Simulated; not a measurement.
**TePb (Fm-3m): relaxation of cell and ions**

What cell does TePb (Fm-3m) relax to? Aim: a relaxation of cell and ions, for TePb (Fm-3m), run from a script.

Program: an electronic-structure code through its Python package. Level of theory: DFT PBE, plane waves, PAW. These are calculated values, not measurements.

**Experimental background.**

From “Correlated local dipoles in PbTe”, 2017, arxiv:1709.02863, for a bulk crystal of TePb at 250 K: lattice constant a 6.4546 ± 0.0001 Å.

The results are compared with them further down.

## 1. Starting point

Symmetry: Fm-3m, No. 225, cubic system. Conventional cell: a = 6.462 Å, b = 6.462 Å, c = 6.462 Å, α = 90.00°, β = 90.00°, γ = 90.00°. Te (site symmetry m-3m) has 6 Pb at 3.23 Å as nearest neighbours. Pb (site symmetry m-3m) has 6 Te at 3.23 Å as nearest neighbours.

The script holds or builds the structure itself.

## 2. The code

Input file vcrelax_tepb.py:

```python
import warnings

import dft as az
from ase import Atoms
from ase.neighborlist import neighbor_list
import numpy as np

def edges_and_angles(cell):
    cell = np.asarray(cell)
    a, b, c = np.linalg.norm(cell, axis=1)
    cosines = cell[1] @ cell[2] / (b * c), cell[0] @ cell[2] / (a * c), cell[0] @ cell[1] / (a * b)
    return (a, b, c, *np.degrees(np.arccos(cosines)))


def main() -> None:
    warnings.simplefilter("ignore", az.DeckWarning)

    lattice = az.Lattice.of(
        (0.0, 3.231, 3.231),
        (3.231, 0.0, 3.231),
        (3.231, 3.231, 0.0),
    )
    sites = [
        ("Te", (0.5, 0.5, 0.5)),
        ("Pb", (0.0, 0.0, 0.0)),
    ]
    system = az.Crystal(lattice=lattice)
    for symbol, position in sites:
        system = system.atom(symbol, position)

    model = (
        system.calculation()
        .kpoints(mesh=(5, 5, 5))
        .functional("pbe")
        .occupations(az.OccupationsMethod.FIXED)
        .relax(cell=True)
    )
    steps = []


    def collect(event):
        if event["event"] == "relax_step":
            steps.append(event["data"])


    outcome = model.session().plan().execute(on_event=collect)
    r = outcome.report
    print("step   energy (eV)     max comp. (eV/A)   P (GPa)  SCF")
    for s in steps:
        print(f"{s['step']:4d} {s['lagrangian_ev']:15.5f} {s['allowed_force_max_ev_ang']:12.4f} {s['pressure_gpa']:10.3f} {s['n_scf']:5d}")

    first, last = steps[0], steps[-1]
    symbols = [site.symbol for site in outcome.lattice.sites]
    print(f"energy gained {first['lagrangian_ev'] - last['lagrangian_ev']:.4f} eV in {len(steps) - 1} steps")
    for label, vectors in (("before", first["cell_ang"]), ("after", outcome.lattice.cell_ang)):
        print(label, "a b c (A) {:.4f} {:.4f} {:.4f}  angles {:.2f} {:.2f} {:.2f}".format(*edges_and_angles(vectors)), f" V = {abs(np.linalg.det(vectors)):.3f} A^3")
    print("final stress xx yy zz (GPa, compression positive):", np.round(np.diag(r["stress_gpa"]), 3) + 0.0)

    print("relaxed fractional positions")
    for site in outcome.lattice.sites:
        print(f"  {site.symbol:2s}", " ".join(f"{v % 1:8.5f}" for v in np.round(site.position_frac, 5)))

    final = Atoms(symbols, positions=last["positions_ang"], cell=outcome.lattice.cell_ang, pbc=True)
    i, j, d = neighbor_list("ijd", final, 4.5)
    print("neighbours within 1.2 times the shortest distance of each atom (A)")
    for atom in range(len(final)):
        near = [m for m in np.argsort(d) if i[m] == atom]
        shell = [m for m in near if d[m] < 1.2 * d[near[0]]]
        print(f"{symbols[atom]}{atom} ({len(shell)}):", ", ".join(f"{symbols[j[m]]} {d[m]:.3f}" for m in shell))

    print(f"free energy      {r['free_energy_ev']:.5f} eV")
    print(f"per atom         {r['free_energy_ev'] / len(outcome.lattice.sites):.5f} eV")
    print(f"SCF iterations   {r['n_iterations']}  (converged: {r['converged']})")

    print(model.to_yaml())

    print(len(r["kpoints_frac"]), "irreducible k-points (fractions, weight)")
    for k, weight in list(zip(r["kpoints_frac"], r["kweights"]))[:20]:
        print("  {:8.4f} {:8.4f} {:8.4f}".format(*k), f"{weight:10.6f}")


if __name__ == "__main__":
    main()
```

## 3. The run

On the command line:

```
> python vcrelax_tepb.py
```

The log of the run:

```text
step   energy (eV)     max comp. (eV/A)   P (GPa)  SCF
   1    -18887.16583       0.0000      2.132     6
   2    -18887.18540       0.0000     -0.510     5
   3    -18887.18707       0.0000     -0.044     4
   4    -18887.18753       0.0000     -0.045     6
energy gained 0.0217 eV in 3 steps
before a b c (A) 4.5693 4.5693 4.5693  angles 60.00 60.00 60.00  V = 67.459 A^3
after a b c (A) 4.6470 4.6470 4.6470  angles 60.00 60.00 60.00  V = 70.958 A^3
final stress xx yy zz (GPa, compression positive): [-0.045 -0.045 -0.045]
relaxed fractional positions
  Te  0.50000  0.50000  0.50000
  Pb  0.00000  0.00000  0.00000
neighbours within 1.2 times the shortest distance of each atom (A)
Te0 (6): Pb 3.286, Pb 3.286, Pb 3.286, Pb 3.286, Pb 3.286, Pb 3.286
Pb1 (6): Te 3.286, Te 3.286, Te 3.286, Te 3.286, Te 3.286, Te 3.286
free energy      -18887.18753 eV
per atom         -9443.59377 eV
SCF iterations   6  (converged: True)
crystal:
  lattice:
    - [0.0, 3.231, 3.231]
    - [3.231, 0.0, 3.231]
    - [3.231, 3.231, 0.0]
  atoms:
    - { symbol: Te, position: [0.5, 0.5, 0.5] }
    - { symbol: Pb, position: [0.0, 0.0, 0.0] }
kpoints:
  mp_grid:
    grid: [5, 5, 5]
hamiltonian:
  xc: pbe
scf:
  occupations:
    method: fixed
relax:
  cell: {}

10 irreducible k-points (fractions, weight)
    0.0000   0.0000   0.0000   0.008000
    0.0000   0.0000   0.2000   0.064000
    0.0000   0.0000   0.4000   0.064000
    0.0000   0.2000   0.2000   0.048000
    0.0000   0.2000   0.4000   0.192000
    0.0000   0.2000  -0.4000   0.192000
    0.0000   0.2000  -0.2000   0.096000
    0.0000   0.4000   0.4000   0.048000
    0.0000   0.4000  -0.4000   0.096000
    0.2000   0.4000  -0.4000   0.192000
```

It took 4.3 s on 1 thread of Arm Neoverse V1, shared host; peak memory 0.43 GiB.

Lines on the test bed's own set-up are left out of the output.

## 4. What the engine kept of the run

The report of the run holds:

```tsv
item	value
SCF cycles in all	21
k-points solved	10
plane waves	1411
bands	19
valence electrons	30
free energy (eV)	-18887.18753
Fermi level (eV)	7.789
lowest empty less highest filled level on the mesh, by band count (eV)	1.237
pressure (GPa; positive when compressed)	-0.05
```

## 5. The relaxation, step by step

The steps of the relaxation:

| step | energy from step 1 (eV/cell) | largest force component (eV/Å) | pressure (GPa) | volume (Å³) |
| --- | --- | --- | --- | --- |
| 1 | 0.0000 | 0.0000 | 2.13 | 67.46 |
| 2 | -0.0196 | 0.0000 | -0.51 | 71.85 |
| 3 | -0.0212 | 0.0000 | -0.04 | 70.96 |
| 4 | -0.0217 | 0.0000 | -0.05 | 70.96 |

Step 1 is the start. Step 4 repeats the geometry before it on a plane-wave basis chosen anew for that cell, so its energy need not be comparable with the rows above.

Lengths and angles in the start's conventional setting:

|  | before | after | change |
| --- | --- | --- | --- |
| a (Å) | 6.462 | 6.572 | +1.7 % |
| b (Å) | 6.462 | 6.572 | +1.7 % |
| c (Å) | 6.462 | 6.572 | +1.7 % |
| volume (Å³/atom) | 33.73 | 35.48 | +5.2 % |
| shortest distance (Å) | 3.231 | 3.286 | +1.7 % |
| space group (0.01 Å) | Fm-3m | Fm-3m | same |

Forces and stress were held to the start's 48 operations: a distortion of lower symmetry was not tested.

## 6. The same input on the command line

The engine's input of that run, saved to a file, gives the whole log.

Input file input.yaml:

```yaml
crystal:
  lattice:
    - [0.0, 3.231, 3.231]
    - [3.231, 0.0, 3.231]
    - [3.231, 3.231, 0.0]
  atoms:
    - { symbol: Te, position: [0.5, 0.5, 0.5] }
    - { symbol: Pb, position: [0.0, 0.0, 0.0] }
kpoints:
  mp_grid: { grid: [5, 5, 5] }
hamiltonian:
  xc: pbe
scf:
  occupations: { method: fixed }
relax:
  cell: {}
```

On the command line:

```
> dft run input.yaml --threads 1 --pin off --max-ram 3072MiB --backend cpu --events-out ev --progress --plain --runs-dir out
```

The log of the run, shortened:

```text
Warning: RAYON_NUM_THREADS=1 ignored (pool sized by the plan → 1); use --threads N
[...]
Pseudopotentials: kind: paw
Pseudopotential: Te, paw, valence charge 16, recommended cutoff 420 eV (normal), Te.paw
Pseudopotential: Pb, paw, valence charge 14, recommended cutoff 420 eV (normal), Pb.paw
Functional definition: PBE
[...]
Crystal: 2 atoms, lattice volume = 67.459 Å³
Basis set: ecut = 420 eV, 1363 PW (Γ), exchange–correlation on 64×64×64 points (8 copies of the dense FFT grid, shifted against one another)
Bands: 19, of which v1, the nominal top of the filled ones, is band 15 counted from 1 (14 counted from 0)
Symmetry: 48 space group operations
Space group: Fm-3m (ITA 225), of the structure as read, at distance tolerance 4.1e-5 Å
k-points: 10 of 125
[...]
SCF iter   1: F=—  HF=-18887.167604 eV  |F-HF|=—  |Δ(HF+E_count)|=         —  Δρ=5.04e-4  dr2=1.74e-4  ethr=1.77e-3  ⟨swp⟩=4.9  Hψ=801  notcnv=0  defer=13
[...]
Fermi energy:    7.788569 eV
[...]
--- Forces (eV/Å), atoms counted from 1 ---
  atom   1  Te     0.00000000    -0.00000000     0.00000000
  atom   2  Pb    -0.00000000    -0.00000000     0.00000000
[...]
--- Stress (GPa, compression-positive) ---
       -0.045051      -0.000000      -0.000000
        0.000000      -0.045051      -0.000000
       -0.000000      -0.000000      -0.045051
  P = ⅓ Tr σ = -0.0451 GPa (-0.451 kbar)
--- Relaxed structure (3 steps of the walk, 3 accepted, 1 SCFs on fresh bases) ---
  F+E_penalty+E_count = -18887.18753369 eV   max|allowed force component| = 3.918e-29 eV/Å   (the final SCF, on the basis selected at the relaxed cell)
  cell:  # Å, volume = 70.9579 Å³
    - [1.1082434171547907e-33, 3.285919190178204, 3.285919190178204]
    - [3.285919190178204, 2.9298389189149645e-34, 3.285919190178204]
    - [3.285919190178204, 3.285919190178204, 4.8406034312508105e-34]
  atoms:
    - { symbol: Te, position: [0.49999999999999994, 0.49999999999999994, 0.49999999999999994] }
    - { symbol: Pb, position: [1.4281049701163332e-35, -8.692812861586073e-36, -2.1111116949519749e-35] }
```

It took 3.5 s on 1 thread of Arm Neoverse V1, shared host; peak memory 0.31 GiB.

Script and command line differ by 0.000 meV in the energy.

## 7. Results

| quantity | value |
| --- | --- |
| free energy | -18887.1875 eV (-9443.5938 eV/atom) |
| moves of the relaxation | 2 |
| energy gained (ahead of the last change of basis) | 10.6 meV/atom |
| last largest force component | 0.0000 eV/Å |
| relaxed conventional cell | a = 6.572 Å, b = 6.572 Å, c = 6.572 Å, α = 90.00°, β = 90.00°, γ = 90.00° |
| space group at the end | Fm-3m |

**Reading.** Against the measured lattice constant a of TePb, 6.4546 Å (250 K; “Correlated local dipoles in PbTe”, 2017, arxiv:1709.02863), the calculated 6.572 Å is off by +1.8 %. 4 values of this kind are on record (6.442 to 6.4626 Å); this one was drawn at random among those near their median, those with a stated uncertainty first. That is the cell relaxed with PBE, without thermal expansion or zero-point motion. Over 2 moves the cell grew by 5.2 % in volume, and the space group stayed Fm-3m. Reading the output:
- Forces vanish by symmetry, so the ions can't move, and the end may be a saddle.
- Energies along a relaxation are free energies. Rows at an unchanged volume are solved on a plane-wave basis chosen afresh for that cell, so the energy jumps there and such rows are no steps of the walk.
- Edges and angles that the script prints are those of the cell as typed, here a primitive one.
- Spin-orbit coupling, which matters for elements this heavy, is left out.
